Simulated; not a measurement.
# ZnO: levels of theory

The task, for ZnO: compare levels of theory; the runs are relaxing cell and atoms and single point.

Program: an electronic-structure code. Level of theory: DFT PBEsol, scalar-relativistic, plane waves, PAW, and further levels as typed in the inputs. These are calculated values, not measurements.

**Measured values to compare with.**

X-ray diffraction at room temperature gives a = 3.2488 ± 0.0004 Å and c = 5.2024 ± 0.0006 Å for a sputtered film on Al₂O₃ (0001) annealed at 800 °C, with a residual strain of −0.09 % [5]. Rietveld refinement of an undoped polycrystalline pellet gives a cell volume of 47.66 Å³ [8], slightly larger than the film's constants imply.

Zn K-edge EXAFS on powder from an ammonium zincate bath places three oxygen neighbours at 1.969 ± 0.006 Å and splits the Zn–Zn shell into distances of 3.137 ± 0.007 and 3.253 ± 0.004 Å [4]. The longer one agrees with a from diffraction. The shorter is doubtful, since the lattice constants put that shell near 3.2 Å.

Raman spectra were taken at room temperature on Sb-doped epitaxial films with a very small Mg signal. E₂(low) lies at 98.65 ± 0.04, 99.31 ± 0.02 and 99.67 ± 0.04 cm⁻¹ on a-, c- and r-plane sapphire, and E₂(high) at 437.47 ± 0.14, 438.51 ± 0.07 and 441.73 ± 0.12 cm⁻¹ in the same order [2]. The last value is unusually high against those of the other two films, perhaps through strain in this a-oriented film, and is a poor reference for the unstrained crystal.

Polarized photoluminescence of a bulk substrate in a helium cryostat resolves the n = 1 exciton-polaritons. The A(Γ₁) transverse line is at 3.37504 eV; the transverse and longitudinal energies are 3.37538 and 3.37735 eV for A(Γ₅), 3.3815 and 3.3917 eV for B(Γ₅), and 3.4213 and 3.4323 eV for C(Γ₁) [3]. The transverse C line overlaps with the n = 2 state of A, so its position is less certain. These are exciton energies: the corresponding band gaps lie higher by the binding energy, about 60 meV.

In other photoluminescence work, the free-exciton line of hydrothermal crystals is at 3.374 eV at 123 K [7]. That is unexpectedly close to the helium-temperature A line, as warming to 123 K normally lowers it by several meV. An undoped reference sample emits at 3.34 eV at room temperature, a peak attributed to free excitons [6]; the usual free-exciton energy there is somewhat lower, roughly 3.3 eV. Replicas in a single crystal and an epitaxial film are spaced by 66 ± 15 meV on average [1], compatible with the usual LO phonon energy of 72 meV.

Under uniaxial pressure along c, the transverse A(Γ₅) and B(Γ₅) lines rise by 20.4 ± 0.3 and 21.7 ± 0.4 meV/GPa, and the longitudinal C(Γ₁) line by 13.5 ± 0.5 meV/GPa [3]. Hydrostatic coefficients quoted from earlier work are 24.7, 25.3 and 26.8 meV/GPa for the A, B and C gaps [3].

X-ray photoemission from a ⟨0001⟩ crystal, referenced to C 1s at 284.80 eV, gives Zn 2p₃/₂ at 1020.70 eV and Zn 2p₁/₂ at 1043.78 eV; the lattice-oxygen O 1s component is at 529.86 ± 0.12 eV across three crystal orientations [7]. The Zn 2p splitting of 23.08 eV matches the 23.1 eV found for an undoped film [9].

SQUID magnetometry finds the undoped pellet diamagnetic at 3 and 300 K [8].

Sources

[1] "Revealing the Competing Contributions of Charge Carriers, Excitons, and Defects to the Non-Equilibrium Optical Properties of ZnO" (2018, arXiv:1811.04499)
[2] "Polar and Non-Polar Zn1−xMgxO:Sb Grown by MBE" (2022, doi:10.3390/ma15238409)
[3] "Effects of strain on the valence band structure and exciton-polariton energies in ZnO" (2013, arXiv:1312.0529)
[4] "Effect of [OH-] linkages on luminescent properties of ZnO nanoparticles" (2011, arXiv:1109.1625)
[5] "New Insights into the Role of Weak Electron–Phonon Coupling in Nanostructured ZnO Thin Films" (2018, doi:10.3390/nano8080632)
[6] "Structural and Optical Characteristics of Highly UV-Blue Luminescent ZnNiO Nanoparticles Prepared by Sol–Gel Method" (2020, doi:10.3390/ma13040879)
[7] "Orientation-Mediated Luminescence Enhancement and Spin-Orbit Coupling in ZnO Single Crystals" (2022, doi:10.3390/nano12132192)
[8] "d0 Ferromagnetism in Li-doped ZnO Compounds" (2020, arXiv:2011.13713)
[9] "Growth of transparent Zn1-xSrxO films by facile wet chemical method: Effect of Sr doping on the structural, optical and sensing properties" (2017, arXiv:1708.09582)

Compared below:

“Electronic structure of alkaline earth and post-transition metal oxides”, 2009, arxiv:0908.1581 quotes, for a bulk crystal of ZnO: band gap 3.37 eV.

From “Local structures of polar wurtzites Zn1-xMgxO studied by Raman and 67Zn/25Mg NMR spectroscopies and by total neutron scattering”, 2008, arxiv:0808.0492, for a powder of ZnO at 298 K: lattice constant a 3.24945 ± 0.00001 Å.

“Local structure evolution in polycrystalline Zn1-xMgxO (0x0.15) studied by Raman and by synchrotron x-ray pair distribution analysis”, 2007, arxiv:0706.0289 reports, for a powder of ZnO at 300 K: lattice constant c 5.2101 ± 0.0004 Å.

How close the calculation comes is told below.

## Step 1: The structure to begin with

Symmetry: P6_3mc, No. 186, hexagonal system. Conventional cell: a = 3.250 Å, b = 3.250 Å, c = 5.210 Å, α = 90.00°, β = 90.00°, γ = 120.00°. Zn (site symmetry 3m) is surrounded by 4 O at 1.98 Å. O (site symmetry 3m) has 4 Zn at 1.98 Å as nearest neighbours.

Coordinates:

```cif
data_structure
_symmetry_space_group_name_H-M 'P6_3mc'
_symmetry_Int_Tables_number 186
_cell_length_a 3.2500
_cell_length_b 3.2500
_cell_length_c 5.2100
_cell_angle_alpha 90.000
_cell_angle_beta 90.000
_cell_angle_gamma 120.000
_cell_volume 47.66
loop_
_atom_site_label
_atom_site_type_symbol
_atom_site_symmetry_multiplicity
_atom_site_Wyckoff_symbol
_atom_site_fract_x
_atom_site_fract_y
_atom_site_fract_z
_atom_site_occupancy
Zn1 Zn 2 b 0.33333 0.66667 0.00000 1
O1 O 2 b 0.33333 0.66667 0.38000 1
```

## Step 2: Relaxing cell and atoms: ZnO, no spin

input.yaml

```yaml
crystal:
  lattice:
    - [3.25, 0.0, 0.0]
    - [-1.625, 2.8145825623, 0.0]
    - [0.0, 0.0, 5.21]
  atoms:
    - { symbol: Zn, position: [0.3333333333, 0.6666666667, 0.0] }
    - { symbol: Zn, position: [0.6666666667, 0.3333333333, 0.5] }
    - { symbol: O, position: [0.3333333333, 0.6666666667, 0.38] }
    - { symbol: O, position: [0.6666666667, 0.3333333333, 0.88] }
scf:
  occupations: { method: fixed }
  n_extra_bands: 4
output:
  forces: true
  stress: true
  write_density: true
  write_potential: true
  elf: true
  volumetric_format: npy
kpoints:
  mp_grid: { grid: [8, 8, 5] }
hamiltonian:
  xc: pbesol
relax:
  f_tol: 0.005
  max_steps: 120
  cell: {}
```

Run with:

```console
$ dft run input.yaml --threads 2 --pin off --max-ram 6144MiB --backend cpu --events-out ev --progress --plain --runs-dir out
```

The program printed:

```text
Warning: RAYON_NUM_THREADS=2 ignored (pool sized by the plan → 2); use --threads N
scf.n_extra_bands = 4 over 18 filled bands (N_el = 36.0): the run solves 22 bands
Engine: dft, aarch64-unknown-linux-gnu
Pseudopotentials: kind: paw
Pseudopotential: Zn, paw, valence charge 12, recommended cutoff 420 eV (normal), Zn.paw
Pseudopotential: O, paw, valence charge 6, recommended cutoff 420 eV (normal), O.paw
Functional definition: PBEsol
  exchange = pbesol_x
  correlation = pbesol_c
Crystal: 4 atoms, lattice volume = 47.658 Å³
Basis set: ecut = 420 eV, 941 PW (Γ), exchange–correlation on 48×48×72 points (8 copies of the dense FFT grid, shifted against one another)
Bands: 22, of which v1, the nominal top of the filled ones, is band 18 counted from 1 (17 counted from 0)
Symmetry: 12 space group operations
Space group: P63mc (ITA 186), of the structure as read, at distance tolerance 3.6e-5 Å
k-points: 30 of 320 (time reversal used)
Non-local potential: Zn, projectors of the file, l = 0: 2, l = 1: 2, l = 2: 3, l = 3: 1
Non-local potential: O, projectors of the file, l = 0: 2, l = 1: 2, l = 2: 1
PAW form: soft (Blöchl's): semilocal exchange-correlation on the pseudo side does not see the compensation charge
PAW frozen core: Zn, regenerated for the run's functional, and the local potential with it (the file was generated under x = pbe(κ = 0.804, μ = 0.2195149727645171), c = pbe(β = 0.06672455060314922))
PAW frozen core: O, regenerated for the run's functional, and the local potential with it (the file was generated under x = pbe(κ = 0.804, μ = 0.2195149727645171), c = pbe(β = 0.06672455060314922))
PAW one-centre angular grid: Zn, 590 points (default); XC on 64 Gauss nodes
PAW one-centre angular grid: O, 110 points (default); XC on 64 Gauss nodes
Initial density: superposition of atomic densities (neutral atoms: chi_scale 0, normalization atom), corrected by the library's trained network
Initial wavefunctions: pseudopotential atomic-orbital guess
Functional: x = pbesol(κ = 0.804, μ = 0.12345679012345678), c = pbesol(β = 0.046)
SCF iter   1: F=—  HF=-7684.278906 eV  |F-HF|=—  |Δ(HF+E_count)|=         —  Δρ=1.58e-2  dr2=9.55e-2  ethr=1.77e-3  ⟨swp⟩=5.0  Hψ=2632  notcnv=0  defer=57
preconditioner: auto → Resta (q_TF=auto, 2.604 Å⁻¹)  ε∞=7.6  [insulator: Δε(μ)=0.556 eV  Ē_g=12.533 eV  n_scr=22 (ndim 8)  ℏωp=32.3 eV  f_vac=0.036  ε∞_Penn≈7.6]
SCF iter   2: F=—  HF=-7684.254085 eV  |F-HF|=—  |Δ(HF+E_count)|=   2.48e-2  Δρ=2.09e-3  dr2=1.00e-3  ethr=2.65e-4  ⟨swp⟩=3.0  Hψ=1492  notcnv=0  defer=58
SCF iter   3: F=—  HF=-7684.254088 eV  |F-HF|=—  |Δ(HF+E_count)|=   3.11e-6  Δρ=1.15e-3  dr2=4.81e-4  ethr=2.78e-6  ⟨swp⟩=2.0  Hψ=722  notcnv=0  defer=60
SCF iter   4: F=—  HF=-7684.254093 eV  |F-HF|=—  |Δ(HF+E_count)|=   5.30e-6  Δρ=2.79e-4  dr2=4.07e-5  ethr=1.34e-6  ⟨swp⟩=2.2  Hψ=1105  notcnv=0  defer=12
SCF iter   5: F=—  HF=-7684.254104 eV  |F-HF|=—  |Δ(HF+E_count)|=   1.12e-5  Δρ=2.10e-4  dr2=1.38e-5  ethr=1.13e-7  ⟨swp⟩=2.0  Hψ=1140  notcnv=0  defer=1
SCF iter   6: F=—  HF=-7684.254096 eV  |F-HF|=—  |Δ(HF+E_count)|=   7.98e-6  Δρ=2.54e-5  dr2=2.33e-7  ethr=3.83e-8  ⟨swp⟩=2.0  Hψ=1140  notcnv=0  defer=1
SCF iter   7: F=-7684.254097 eV  HF=-7684.254097 eV  |F-HF|=6.54e-8  |Δ(HF+E_count)|=   4.06e-7  Δρ=9.57e-6  dr2=3.97e-8  ethr=2.78e-10  ⟨swp⟩=7.9  Hψ=4358  notcnv=0
SCF 1 converged in 7 iterations: F = -7684.254097 eV  dr2 = 3.97e-8
relax step   1: F+E_penalty+E_count = -7684.25409657 eV  Δ(F+E_penalty+E_count) = +0.000e0 eV  max|allowed force component| = 2.356e-2 eV/Å  Δτ_max = 0.0000 Å  P = -1.633 GPa  Ω = 47.658 Å³  (7 SCF iters, dr2 threshold 1.00e-7 eV, accepted)
Crystal: 4 atoms, lattice volume = 47.384 Å³
Initial density: handed on by an earlier stage of this run
Initial wavefunctions: those handed on with the density
iter 1 solved again at ethr=3.91e-7 eV; its pass at ethr=3.10e-3 eV (dr2=1.41e-4 eV) is discarded
SCF iter   1: F=—  HF=-7684.257923 eV  |F-HF|=—  |Δ(HF+E_count)|=         —  Δρ=6.11e-4  dr2=1.30e-4  ethr=3.91e-7  ⟨swp⟩=2.2  Hψ=3125  notcnv=0  defer=60
preconditioner: auto → Resta (q_TF=auto, 2.606 Å⁻¹)  ε∞=7.6  [insulator: Δε(μ)=0.707 eV  Ē_g=12.624 eV  n_scr=22 (ndim 8)  ℏωp=32.4 eV  f_vac=0.031  ε∞_Penn≈7.6]
SCF iter   2: F=—  HF=-7684.257881 eV  |F-HF|=—  |Δ(HF+E_count)|=   4.24e-5  Δρ=2.35e-4  dr2=1.47e-5  ethr=3.62e-7  ⟨swp⟩=2.0  Hψ=1143  notcnv=0  defer=60
SCF iter   3: F=—  HF=-7684.257879 eV  |F-HF|=—  |Δ(HF+E_count)|=   1.32e-6  Δρ=1.20e-4  dr2=6.28e-6  ethr=4.08e-8  ⟨swp⟩=3.0  Hψ=1274  notcnv=0  defer=60
SCF iter   4: F=—  HF=-7684.257880 eV  |F-HF|=—  |Δ(HF+E_count)|=   6.10e-7  Δρ=6.95e-5  dr2=1.44e-6  ethr=1.74e-8  ⟨swp⟩=2.1  Hψ=1135  notcnv=0  defer=60
SCF iter   5: F=-7684.257880 eV  HF=-7684.257880 eV  |F-HF|=8.19e-8  |Δ(HF+E_count)|=   4.15e-8  Δρ=2.24e-5  dr2=1.57e-7  ethr=1.11e-9  ⟨swp⟩=8.1  Hψ=5078  notcnv=0
SCF 2 converged in 5 iterations: F = -7684.257880 eV  dr2 = 1.57e-7
relax step   2: F+E_penalty+E_count = -7684.25787994 eV  Δ(F+E_penalty+E_count) = -3.783e-3 eV  max|allowed force component| = 1.333e-2 eV/Å  Δτ_max = 0.0011 Å  P = -0.786 GPa  Ω = 47.384 Å³  energy of the carried Pulay correction = +1.304e-3 eV  (5 SCF iters, dr2 threshold 4.00e-7 eV, accepted)
Crystal: 4 atoms, lattice volume = 47.129 Å³
iter 1 solved again at ethr=3.40e-7 eV; its pass at ethr=3.10e-3 eV (dr2=1.22e-4 eV) is discarded
SCF iter   1: F=—  HF=-7684.259912 eV  |F-HF|=—  |Δ(HF+E_count)|=         —  Δρ=5.89e-4  dr2=1.20e-4  ethr=3.40e-7  ⟨swp⟩=2.0  Hψ=3127  notcnv=0  defer=58
preconditioner: auto → Resta (q_TF=auto, 2.609 Å⁻¹)  ε∞=7.6  [insulator: Δε(μ)=0.710 eV  Ē_g=12.663 eV  n_scr=22 (ndim 8)  ℏωp=32.5 eV  f_vac=0.030  ε∞_Penn≈7.6]
SCF iter   2: F=—  HF=-7684.259876 eV  |F-HF|=—  |Δ(HF+E_count)|=   3.61e-5  Δρ=2.40e-4  dr2=1.55e-5  ethr=3.32e-7  ⟨swp⟩=2.0  Hψ=1141  notcnv=0  defer=58
SCF iter   3: F=—  HF=-7684.259875 eV  |F-HF|=—  |Δ(HF+E_count)|=   7.95e-7  Δρ=1.20e-4  dr2=6.31e-6  ethr=4.30e-8  ⟨swp⟩=3.0  Hψ=1254  notcnv=0  defer=58
SCF iter   4: F=—  HF=-7684.259876 eV  |F-HF|=—  |Δ(HF+E_count)|=   8.93e-7  Δρ=6.84e-5  dr2=1.43e-6  ethr=1.75e-8  ⟨swp⟩=2.0  Hψ=1132  notcnv=0  defer=58
SCF iter   5: F=-7684.259876 eV  HF=-7684.259876 eV  |F-HF|=8.16e-8  |Δ(HF+E_count)|=   1.94e-8  Δρ=2.25e-5  dr2=1.59e-7  ethr=1.11e-9  ⟨swp⟩=8.1  Hψ=5133  notcnv=0
SCF 3 converged in 5 iterations: F = -7684.259876 eV  dr2 = 1.59e-7
relax step   3: F+E_penalty+E_count = -7684.25987637 eV  Δ(F+E_penalty+E_count) = -1.996e-3 eV  max|allowed force component| = 7.031e-4 eV/Å  Δτ_max = 0.0012 Å  P = +0.020 GPa  Ω = 47.129 Å³  energy of the carried Pulay correction = +2.521e-3 eV  (5 SCF iters, dr2 threshold 4.00e-7 eV, accepted)
[... 11 lines left out ...]
relax step   4: F+E_penalty+E_count = -7684.25784664 eV  Δ(F+E_penalty+E_count) = +2.030e-3 eV  max|allowed force component| = 6.779e-4 eV/Å  Δτ_max = 0.0000 Å  P = -0.058 GPa  Ω = 47.129 Å³  stress off target by 8.15e-2 GPa  SCF on the basis re-selected at this cell (its energy is not comparable with the rows above)  (7 SCF iters)
[... 9 lines left out ...]
relax step   5: F+E_penalty+E_count = -7684.25794342 eV  Δ(F+E_penalty+E_count) = -9.678e-5 eV  max|allowed force component| = 1.963e-3 eV/Å  Δτ_max = 0.0002 Å  P = +0.003 GPa  Ω = 47.110 Å³  energy of the carried Pulay correction = +8.898e-5 eV  (4 SCF iters, dr2 threshold 1.66e-8 eV, accepted)
iter 1 solved again at ethr=1.46e-7 eV; its pass at ethr=3.10e-3 eV (dr2=5.25e-5 eV) is discarded
SCF iter   1: F=—  HF=-7684.257829 eV  |F-HF|=—  |Δ(HF+E_count)|=         —  Δρ=1.02e-5  dr2=1.54e-8  ethr=1.46e-7  ⟨swp⟩=3.0  Hψ=4365  notcnv=0  defer=57
eigensolver tolerance schedule: the retry pair's looser diagonalisation over-reported the residual by 3409.30 of it (diagonalisation noise at 0.19 of the residual, at the tolerance the schedule requests for it); recorded, not acted on — ethr = c·dr2/N_el stays at c = 1.0e-1
preconditioner: auto → Resta (q_TF=auto, 2.609 Å⁻¹)  ε∞=7.6  [insulator: Δε(μ)=0.704 eV  Ē_g=12.661 eV  n_scr=22 (ndim 8)  ℏωp=32.5 eV  f_vac=0.030  ε∞_Penn≈7.6]
SCF iter   2: F=—  HF=-7684.257825 eV  |F-HF|=—  |Δ(HF+E_count)|=   4.37e-6  Δρ=4.78e-6  dr2=4.64e-9  ethr=4.28e-11  ⟨swp⟩=2.5  Hψ=1256  notcnv=0  defer=12
SCF iter   3: F=—  HF=-7684.257825 eV  |F-HF|=—  |Δ(HF+E_count)|=   3.47e-9  Δρ=1.80e-6  dr2=8.54e-10  ethr=1.29e-11  ⟨swp⟩=2.3  Hψ=1193  notcnv=0  defer=12
SCF iter   4: F=—  HF=-7684.257825 eV  |F-HF|=—  |Δ(HF+E_count)|=  3.93e-10  Δρ=5.72e-7  dr2=1.14e-10  ethr=2.37e-12  ⟨swp⟩=2.4  Hψ=1156  notcnv=0  defer=12
SCF iter   5: F=-7684.257825 eV  HF=-7684.257825 eV  |F-HF|=1.27e-11  |Δ(HF+E_count)|=  4.55e-11  Δρ=2.95e-7  dr2=1.84e-11  ethr=1.00e-12  ⟨swp⟩=7.6  Hψ=3629  notcnv=0
SCF 6 converged in 5 iterations: F = -7684.257825 eV  dr2 = 1.84e-11
relax step   6: F+E_penalty+E_count = -7684.25782462 eV  Δ(F+E_penalty+E_count) = +1.188e-4 eV  max|allowed force component| = 1.929e-3 eV/Å  Δτ_max = 0.0000 Å  P = +0.002 GPa  Ω = 47.110 Å³  stress off target by 2.57e-3 GPa  SCF on the basis re-selected at this cell (its energy is not comparable with the rows above)  (5 SCF iters)
basis re-selected at this cell: Δ(F+E_penalty+E_count) = +1.188e-4 eV, ΔP = -0.001 GPa vs the last step (what re-selecting the basis moved, of the pressure what is left beyond the Pulay correction that the steps carried, after the strain that the cell walked since its last selection, with what the two solves' SCF thresholds leave and, on support functions, any second-order correction that the steps lacked; it is no measure of the basis error at this ecutwfc). This SCF's stress stands 2.57e-3 GPa from its target on what of the cell is left free (relax.cell.stress_tol is 5.00e-2 GPa) and its largest allowed force component is 1.93e-3 eV/Å (relax.f_tol is 5.00e-3 eV/Å): within both
SCF converged after 5 iterations
Free energy (F): -7684.257825 eV
Harris-Foulkes:  -7684.257825 eV  (|F-HF|=1.27e-11)
Internal energy: -7684.257825 eV  (E = F + TS)
E sigma→0 (E₀):  -7684.257825 eV
Fermi energy:    7.225610 eV
--- Per-component energies (eV) ---
  E_band       = 63.869059
  E_kinetic    = 610.791848
  E_local      = -3986.027843  (includes V_loc(G=0)·N_el)
  E_nonlocal   = 1338.115383
  E_hartree    = 1633.822268
  E_xc         = -415.066985
  E_vxc        = -289.603309  (∫ρ·V_xc dr)
  E_paw        = -3894.564272  (= ΣΔE_a)
  E_vpaw       = -877.055746  (= ΣTr[D̂ρ^β])
  E_aug_tail   = 0.004185  (compensation charges beyond the density's cutoff)
  E_ewald      = -2972.997695
  E_core_change = 1.665286  (= ΣΔE_core)
  E_smearing   = -0.000000  (= −TS)
  E_closure    = 0.000000  (closes the sum)
  Σ components = -7684.257825   (vs F -7684.257825, Δ=0.00e0)
--- Forces (eV/Å), atoms counted from 1 ---
  atom   1  Zn    -0.00000000     0.00000000     0.00192845
  atom   2  Zn     0.00000000    -0.00000000     0.00192845
  atom   3  O      0.00000000    -0.00000000    -0.00192941
  atom   4  O     -0.00000000     0.00000000    -0.00192941
  max |Σ_I F_I| component: 1.92e-6 eV/Å
--- Stress (GPa, compression-positive) ---
        0.002571      -0.000000       0.000000
       -0.000000       0.002571      -0.000000
        0.000000      -0.000000      -0.000287
  P = ⅓ Tr σ = 0.0016 GPa (0.016 kbar)
--- Band table (eV; the first three rows and the last of 30) ---
  k-point 0: bands = ["-10.8856", "-10.1278", "1.4377", "1.4471", "1.4471", "1.4916", "1.6427", "1.6427", "2.6667", "2.6667", "2.8836", "2.8836", "3.1619", "6.4149", "6.4149", "7.1300", "7.2256", "7.2256", "7.9297", "12.4009", "15.3293", "20.0888"]
  k-point 1: bands = ["-10.8171", "-10.2043", "1.3063", "1.4149", "1.4575", "1.4575", "1.6146", "1.6146", "2.6949", "2.6949", "2.8714", "2.8714", "3.5786", "6.3979", "6.4937", "6.4937", "7.1504", "7.1504", "8.7861", "12.0573", "15.6381", "19.8901"]
  k-point 2: bands = ["-10.6342", "-10.4002", "1.1939", "1.2621", "1.4919", "1.4919", "1.5514", "1.5514", "2.7616", "2.7616", "2.8296", "2.8296", "4.4584", "5.4349", "6.6987", "6.6987", "6.9494", "6.9494", "10.0118", "11.1778", "16.5321", "18.0030"]
  k-point 29: bands = ["-10.0056", "-9.9750", "1.3167", "1.3638", "1.6342", "1.7901", "2.1692", "2.1774", "2.7034", "2.7312", "3.1187", "3.1691", "3.4380", "3.5462", "4.3572", "4.9233", "5.7713", "5.9699", "14.2014", "14.5377", "15.3845", "15.9058"]
--- Relaxed structure (4 steps of the walk, 4 accepted, 2 SCFs on fresh bases) ---
  F+E_penalty+E_count = -7684.25782462 eV   max|allowed force component| = 1.929e-3 eV/Å   (the final SCF, on the basis selected at the relaxed cell)
  cell:  # Å, volume = 47.1100 Å³
    - [3.2300981567861338, 0.0, -2.5727966063201507e-18]
    - [-1.6150490783930669, 2.7973470604940824, 1.2863983031600736e-18]
    - [-4.124390867362035e-18, 5.719660940457025e-33, 5.2137559506401026]
  atoms:
    - { symbol: Zn, position: [0.33333333333333337, 0.6666666666666667, 0.00048594297034264375] }
    - { symbol: Zn, position: [0.6666666666666665, 0.33333333333333337, 0.5004859429703427] }
    - { symbol: O, position: [0.33333333333333337, 0.6666666666666667, 0.37951405702965735] }
    - { symbol: O, position: [0.6666666666666665, 0.33333333333333337, 0.8795140570296573] }
```

Wall time 9.5 s (2 threads of Arm Neoverse V2, shared host); peak memory 0.35 GiB.

The steps of the relaxation:

```csv
step,E - E(step 1) (eV/cell),largest force component (eV/Å),pressure (GPa),volume (Å³)
1,0.0000,0.0236,-1.63,47.66
2,-0.0038,0.0133,-0.79,47.38
3,-0.0058,0.0007,0.02,47.13
4,-0.0037,0.0007,-0.06,47.13
5,-0.0038,0.0020,0.00,47.11
6,-0.0037,0.0019,0.00,47.11
```

Step 1 is the start. Steps 4, 6 each repeat the geometry before them on a plane-wave basis chosen anew, so the energy can jump there without any move.

|  | before | after | change |
| --- | --- | --- | --- |
| a (Å) | 3.250 | 3.230 | -0.6 % |
| b (Å) | 3.250 | 3.230 | -0.6 % |
| c (Å) | 5.210 | 5.214 | +0.1 % |
| volume (Å³/atom) | 11.91 | 11.78 | -1.1 % |
| shortest distance (Å) | 1.978 | 1.969 | -0.5 % |
| space group (0.01 Å) | P6_3mc | P6_3mc | same |

The run keeps the 12 symmetry operations of the start, so it could not have lowered the symmetry.

Density in a lattice plane of the grid's cell (edges 3.23 and 5.21 Å, at 0.333 of the third edge), which holds Zn and O.

Values in e/Å³, 12 rows by 8 columns:
```
 0.33  0.25  0.26  0.49  2.28  5.98  4.97  1.28
 0.24  0.12  0.14  0.41  2.05  5.56  4.58  1.14
 0.13  0.06  0.07  0.19  0.64  1.41  1.18  0.43
 0.10  0.05  0.06  0.13  0.34  0.61  0.54  0.25
 0.17  0.10  0.11  0.27  1.34  6.37  4.32  0.71
 0.27  0.22  0.23  0.44  3.71 30.19 18.66  1.41
 0.33  0.39  0.38  0.38  1.32  6.20  4.21  0.73
 0.25  0.35  0.33  0.23  0.28  0.47  0.41  0.23
 0.13  0.18  0.17  0.12  0.09  0.11  0.10  0.09
 0.10  0.13  0.12  0.09  0.07  0.07  0.07  0.07
 0.17  0.24  0.23  0.16  0.18  0.23  0.21  0.16
 0.29  0.37  0.36  0.32  0.71  1.43  1.21  0.51
```
Columns run along the first of these edges and rows up along the second, over one cell in 8 and 12 even steps from the bottom left corner. Atoms in the plane (fractional): Zn at (0.67, 0.50), O at (0.67, 0.88).

ELF in the same plane.

Values, 12 rows by 8 columns:
```
0.24 0.13 0.14 0.44 0.80 0.55 0.66 0.78
0.32 0.09 0.13 0.50 0.79 0.59 0.69 0.77
0.19 0.05 0.07 0.30 0.64 0.77 0.75 0.54
0.09 0.04 0.05 0.10 0.14 0.15 0.15 0.13
0.12 0.12 0.12 0.14 0.12 0.02 0.04 0.16
0.15 0.33 0.29 0.15 0.05 0.00 0.00 0.11
0.24 0.55 0.49 0.19 0.11 0.03 0.04 0.14
0.33 0.55 0.50 0.25 0.14 0.19 0.18 0.13
0.19 0.31 0.28 0.15 0.08 0.09 0.08 0.09
0.09 0.12 0.11 0.08 0.05 0.05 0.05 0.05
0.12 0.17 0.15 0.12 0.25 0.39 0.36 0.18
0.15 0.17 0.16 0.24 0.68 0.80 0.79 0.56
```
Columns run along the first of these edges and rows up along the second, over one cell in 8 and 12 even steps from the bottom left corner. Atoms in the plane (fractional): Zn at (0.67, 0.50), O at (0.67, 0.88).

Both are smooth fields of the valence electrons: close to the nuclei they are not physical.

Maxima of ELF outside the ion cores: 0.83 in the shell around O, 0.6 Å from O.

(Part 1 of 2 ends here.)
